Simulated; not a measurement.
# GaC+ (triplet): trial inputs and their diagnosis

3 inputs are run for GaC+ (triplet) as typed; the log has to tell whether the result can be used and what must change.

Computed with an electronic-structure code, Gaussian basis. Level: the settings change from run to run.

16 further runs of the same task are left out: 1 for a known fault of the program, 8 that didn't finish, 7 set aside as unsound or not needed.

## (1) The geometry

The geometry is a PBE0/def2-TZVP stationary point (not a proven minimum) of the parent state, kept for this charge and spin. No spin-orbit coupling is included. The filled d shell of Ga may be among the frozen orbitals whatever the setting's name suggests; the logs give the count.

2 atoms, charge 1, spin multiplicity 3.

Atoms are counted from 1 here; the program's logs count them from 0.

Bond lengths: C1–Ga2 2.002 Å.

## (2) Try 1

File in.yaml:

```yaml
crystal:
  periodic: [false, false, false]
  atoms:
    - {symbol: C, position_ang: [0.000000, 0.000000, 0.000000]}
    - {symbol: Ga, position_ang: [0.000000, 0.000000, 2.001600]}
basis:
  gaussian: {orbitals: "6-31G*"}
total_charge: 1
magnetization: {spin_polarized: true, initial_magnetization: 6}
correlation: {method: ccsd, electrons: valence}
output: {forces: true}
```

The run is started by

```
> dft run in.yaml --threads 1 --pin off --events-out ev --progress --plain --max-ram 2393MiB
```

What it wrote (excerpt; [...] marks lines left out):

```text
Functional definition: HF
  name "HF"
  cite "Fock, Z. Phys. 61, 126 (1930) doi:10.1007/BF01340294"
  parent pbe
[...]
455 factors; integrals over basis functions are off by at most 4.6e-4 eV
[...]
mean field -53337.41068373 eV, -1960.1136892317 hartree, gradient 8.2e-6 eV, S^2 12.002059; 3 other end points of the search recorded, 0 dependent functions left out
10 core orbitals not correlated: weight in the atoms' cores, before any rotation towards them, 1.000 or more for the frozen orbitals, at most 0.000 for the correlated occupied ones
reference -53337.41068373 eV, -1960.1136892317 hartree; 11, 5 occupied and 29, 35 virtual orbitals, 455 factors
second order -5.66584476 eV of doubles, -0.00000000 eV of singles
cycle   1  -5.15193738 eV  change    5.1e-1 eV  update   6.0e-2
[...]
cycle  11  -5.38997395 eV  change   -2.9e-6 eV  update   1.4e-6
[...]
Total energy: -53342.80065768 eV, -1960.3117671207 hartree
Atom 0 at     0.000000     0.000000     0.000000 Å, force     0.000000     0.000000    -5.034206 eV/Å
Atom 1 at     0.000000     0.000000     2.001600 Å, force    -0.000000    -0.000000     5.034206 eV/Å
Dipole moment:     0.000000     0.000000    -0.357272 e Å
```

Run time: 7 s. Hardware: 1 thread of Arm Neoverse N1, shared host.

Diagnosis: The run converged, which proves nothing about the input. Far too many unpaired electrons are asked for. Its energy belongs to the state of multiplicity 7, not to the triplet that was meant. To mend it, set initial_magnetization to that of the wanted state.

## (3) Try 2

File in.yaml:

```yaml
crystal:
  periodic: [false, false, false]
  atoms:
    - {symbol: C, position_ang: [0.000000, 0.000000, 0.000000]}
    - {symbol: Ga, position_ang: [0.000000, 0.000000, 2.001600]}
basis:
  gaussian: {orbitals: def2-SVP}
total_charge: 1
magnetization: {spin_polarized: false, initial_magnetization: 2}
correlation: {method: fic_mrcisd_q, electrons: outside_noble_gas, diis_vectors: 12}
output: {forces: true}
```

The command is unchanged.

What it wrote:

```text
Error: "diis_vectors" apply only to coupled cluster; leave them out
```

Run time: 0.03 s. Hardware: 1 thread of Arm Neoverse N1, shared host.

What is wrong: The run was refused. It says: «"diis_vectors" apply only to coupled cluster».

## (4) Try 3

File in.yaml:

```yaml
crystal:
  periodic: [false, false, false]
  atoms:
    - {symbol: C, position_ang: [0.000000, 0.000000, 0.000000]}
    - {symbol: Ga, position_ang: [0.000000, 0.000000, 2.001600]}
basis:
  gaussian: {orbitals: cc-pVDZ}
total_charge: 1
magnetization: {spin_polarized: false, initial_magnetization: 2}
correlation: {method: ccsd_t, frozen_orbitals: {C: 20}}
output: {forces: true}
```

Launched as before.

What it wrote:

```text
Functional definition: HF
  name "HF"
  cite "Fock, Z. Phys. 61, 126 (1930) doi:10.1007/BF01340294"
  parent pbe
  exchange = exact_x
  correlation = 0
Error: "frozen_orbitals" has no count for Ga
```

Run time: 0.06 s. Hardware: 1 thread of Arm Neoverse N1, shared host.

What is wrong: The run was refused. The frozen-orbital counts are incomplete or too large. Cure: leave frozen_orbitals out, or give each element a count that its core has.

## (5) How the runs ended

```
try                    level      ended                                                  cause    time
  1       CCSD on UHF/6-31G*  converged          far too many unpaired electrons are asked for     7 s
  2  'fic_mrcisd_q'/def2-SVP    refused           "diis_vectors" apply only to coupled cluster  0.03 s
  3  CCSD(T) on ROHF/cc-pVDZ    refused  the frozen-orbital counts are incomplete or too large  0.06 s
```

1 converged, 2 refused. The input that converges on a wrong geometry or spin is the dangerous one: no error points at it, so geometry and ⟨S²⟩ have to be checked.
